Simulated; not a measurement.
# TiZn: superlattices, part 2 of 2

Aim: for TiZn, find the formation energy and gap of short-period superlattices.

DFT PBE, scalar-relativistic, plane waves, PAW.

**6. The relaxation run**

input.yaml reads:

```yaml
crystal:
  lattice:
    - [2.9936859432, 0.0, 0.0]
    - [0.0, 4.2337112623, 0.0]
    - [0.0, 0.0, 12.701133787]
  atoms:
    - { symbol: Ti, position: [0.5, 0.5, 0.0] }
    - { symbol: Cu, position: [0.5, 0.0, 0.1666666667] }
    - { symbol: Zn, position: [0.0, 0.0, 0.0] }
    - { symbol: Zn, position: [0.0, 0.5, 0.1666666667] }
    - { symbol: Cu, position: [0.5, 0.5, 0.3333333333] }
    - { symbol: Cu, position: [0.5, 0.0, 0.5] }
    - { symbol: Zn, position: [0.0, 0.0, 0.3333333333] }
    - { symbol: Zn, position: [0.0, 0.5, 0.5] }
    - { symbol: Cu, position: [0.5, 0.5, 0.6666666667] }
    - { symbol: Cu, position: [0.5, 0.0, 0.8333333333] }
    - { symbol: Zn, position: [0.0, 0.0, 0.6666666667] }
    - { symbol: Zn, position: [0.0, 0.5, 0.8333333333] }
basis:
  ecutwfc: 420
kpoints:
  mp_grid: { grid: [12, 8, 4] }
hamiltonian:
  xc: pbe
scf:
  occupations: { method: gaussian, width: 0.1 }
output:
  forces: true
  stress: true
  eigenvalues: true
  populations: true
  write_density: true
  write_potential: true
  elf: true
  volumetric_format: npy
relax:
  adjacent_minimum: "off"
  f_tol: 0.01
  max_steps: 45
  cell: { stress_tol: 0.05 }
```

Command:

```console
> dft run input.yaml --threads 2 --pin off --max-ram 5120MiB --backend cpu --events-out ev --progress --plain --runs-dir out
```

Standard output:

```text
Warning: RAYON_NUM_THREADS=2 ignored (pool sized by the plan → 2); use --threads N
Engine: dft, x86_64-unknown-linux-gnu
Pseudopotentials: kind: paw
Pseudopotential: Ti, paw, valence charge 12, recommended cutoff 420 eV (normal), Ti.paw
Pseudopotential: Cu, paw, valence charge 19, recommended cutoff 420 eV (normal), Cu.paw
Pseudopotential: Zn, paw, valence charge 12, recommended cutoff 420 eV (normal), Zn.paw
Functional definition: PBE
  parameter kappa = 0.804
  parameter beta = 0.06672455060314922
  exchange = pbe_x(kappa = kappa, mu = beta*pi^2/3)
  correlation = pbe_c(beta = beta)
Crystal: 12 atoms, lattice volume = 160.979 Å³
Basis set: ecut = 420 eV, 3123 PW (Γ), exchange–correlation on 48×60×180 points (8 copies of the dense FFT grid, shifted against one another)
Bands: 108, of which v1, the nominal top of the filled ones, is band 90 counted from 1 (89 counted from 0)
Symmetry: 8 space group operations
Space group: Pmmm (ITA 47), of the structure as read, at distance tolerance 5.4e-5 Å
k-points: 105 of 384
Non-local potential: Ti, projectors of the file, l = 0: 3, l = 1: 2, l = 2: 3, l = 3: 1
Non-local potential: Cu, projectors of the file, l = 0: 3, l = 1: 2, l = 2: 3, l = 3: 1
Non-local potential: Zn, projectors of the file, l = 0: 2, l = 1: 2, l = 2: 3, l = 3: 1
PAW form: soft (Blöchl's): semilocal exchange-correlation on the pseudo side does not see the compensation charge
PAW one-centre angular grid: Ti, 590 points (default); XC on 64 Gauss nodes
PAW one-centre angular grid: Cu, 590 points (default); XC on 64 Gauss nodes
PAW one-centre angular grid: Zn, 590 points (default); XC on 64 Gauss nodes
Initial density: superposition of atomic densities (neutral atoms: chi_scale 0, normalization atom), corrected by the library's trained network
Initial wavefunctions: pseudopotential atomic-orbital guess
Functional: x = pbe(κ = 0.804, μ = 0.2195149727645171), c = pbe(β = 0.06672455060314922)
SCF iter   1: F=—  HF=-55540.301624 eV  |F-HF|=—  |Δ(HF+E_count)|=         —  Δρ=2.90e-3  dr2=1.32e-2  ethr=1.77e-3  ⟨swp⟩=5.6  Hψ=41998  notcnv=0  defer=143
preconditioner: auto → Kerker (q_TF=auto, 2.777 Å⁻¹)  [metal: Δε(μ)=0.007 eV  Ē_g=10.614 eV  σ=0.100 eV  W_gap=0.04  n_scr=62 (ndim 8)  ℏωp=34.3 eV  f_vac=0.000  D(μ)=6.77/eV (n_scr^D=62)]
SCF iter   2: F=—  HF=-55540.299921 eV  |F-HF|=—  |Δ(HF+E_count)|=   1.70e-3  Δρ=1.39e-3  dr2=4.16e-3  ethr=7.40e-6  ⟨swp⟩=2.1  Hψ=17745  notcnv=0  defer=199
SCF iter   3: F=—  HF=-55540.299228 eV  |F-HF|=—  |Δ(HF+E_count)|=   6.93e-4  Δρ=8.86e-4  dr2=1.35e-3  ethr=2.33e-6  ⟨swp⟩=2.0  Hψ=14975  notcnv=0  defer=199
SCF iter   4: F=—  HF=-55540.298918 eV  |F-HF|=—  |Δ(HF+E_count)|=   3.10e-4  Δρ=2.24e-4  dr2=1.37e-4  ethr=7.55e-7  ⟨swp⟩=2.0  Hψ=16784  notcnv=0  defer=199
SCF iter   5: F=—  HF=-55540.298896 eV  |F-HF|=—  |Δ(HF+E_count)|=   2.15e-5  Δρ=9.75e-5  dr2=2.52e-5  ethr=7.64e-8  ⟨swp⟩=2.0  Hψ=17057  notcnv=0  defer=199
SCF iter   6: F=—  HF=-55540.298810 eV  |F-HF|=—  |Δ(HF+E_count)|=   8.65e-5  Δρ=8.23e-5  dr2=6.62e-6  ethr=1.41e-8  ⟨swp⟩=2.0  Hψ=17469  notcnv=0  defer=199
SCF iter   7: F=—  HF=-55540.298806 eV  |F-HF|=—  |Δ(HF+E_count)|=   3.74e-6  Δρ=1.33e-5  dr2=7.78e-7  ethr=3.70e-9  ⟨swp⟩=2.0  Hψ=17172  notcnv=0  defer=199
SCF iter   8: F=—  HF=-55540.298806 eV  |F-HF|=—  |Δ(HF+E_count)|=   1.77e-8  Δρ=4.85e-6  dr2=1.01e-7  ethr=4.35e-10  ⟨swp⟩=2.1  Hψ=15190  notcnv=0  defer=199
SCF iter   9: F=-55540.298806 eV  HF=-55540.298806 eV  |F-HF|=3.03e-8  |Δ(HF+E_count)|=   1.02e-8  Δρ=3.13e-6  dr2=2.47e-8  ethr=5.59e-11  ⟨swp⟩=13.7  Hψ=89788  notcnv=0
SCF 1 converged in 9 iterations: F = -55540.298806 eV  dr2 = 2.47e-8
relax step   1: F+E_penalty+E_count = -55540.29880601 eV  Δ(F+E_penalty+E_count) = +0.000e0 eV  max|allowed force component| = 8.332e-1 eV/Å  Δτ_max = 0.0000 Å  P = +1.897 GPa  Ω = 160.979 Å³  (9 SCF iters, dr2 threshold 1.00e-7 eV, accepted)
[... 17 lines left out ...]
relax step   2: F+E_penalty+E_count = -55540.41267545 eV  Δ(F+E_penalty+E_count) = -1.139e-1 eV  max|allowed force component| = 2.962e-1 eV/Å  Δτ_max = 0.0781 Å  P = +0.226 GPa  Ω = 162.888 Å³  energy of the carried Pulay correction = -1.376e-3 eV  (9 SCF iters, dr2 threshold 1.20e-6 eV, accepted)
[... 25 lines left out ...]
relax step   4: F+E_penalty+E_count = -55540.48596233 eV  Δ(F+E_penalty+E_count) = -3.851e-2 eV  max|allowed force component| = 1.667e-1 eV/Å  Δτ_max = 0.0192 Å  P = -0.106 GPa  Ω = 163.127 Å³  energy of the carried Pulay correction = -1.548e-3 eV  (7 SCF iters, dr2 threshold 1.20e-6 eV, accepted)
[... 11 lines left out ...]
```

It took 7 min on 2 threads of Intel Xeon Platinum 8259CL at 2.50GHz (Skylake/Cascade Lake), shared host.

Relaxation path:

```
step  energy from step 1 (eV/cell)  largest force component (eV/Å)  pressure (GPa)  volume (Å³)
   1                        0.0000                          0.8332            1.90       160.98
   2                       -0.1139                          0.2963            0.23       162.89
   3                       -0.1486                          0.0356           -0.01       163.06
   4                       -0.1872                          0.1667           -0.11       163.13
```

Step 1 is the start. Time ran out after 4 steps; the run had not converged.

| input's cell | before | last step | change |
| --- | --- | --- | --- |
| a (Å) | 2.994 | 3.165 | +5.7 % |
| b (Å) | 4.234 | 4.185 | -1.1 % |
| c (Å) | 12.701 | 12.313 | -3.1 % |
| volume (Å³/atom) | 13.41 | 13.59 | +1.3 % |

The largest move, 0.14 Å, apart from the change of the cell, is shared by several atoms, Zn12 among them.

**7. What came out**

This closing draws on all 2 parts.

| quantity | value |
| --- | --- |
| 2/4 superlattice along [111] (run before this session) | formation energy 28.5 meV/atom; volume 13.95 Å³/atom; gap on the mesh 0 eV |
| 2/4 superlattice along [001] * (run before this session) | formation energy -3.5 meV/atom; volume 13.85 Å³/atom; gap on the mesh 0 eV |
| 4/2 superlattice along [001] | formation energy 17.1 meV/atom; volume 14.74 Å³/atom; gap on the mesh 0 eV |
| 1/5 superlattice along [110] | timeout |

What this shows: By formation energy the 2/4 superlattice along [001] comes lowest, at -3.5 meV/atom, and the 2/4 superlattice along [111] highest, at 28.5 meV/atom. A positive formation energy means that the end members would rather stay apart at zero temperature; strain from the mismatch is part of it. Structures marked * rebuilt themselves, so their names describe the start alone. Each relaxation kept the symmetry of its start.
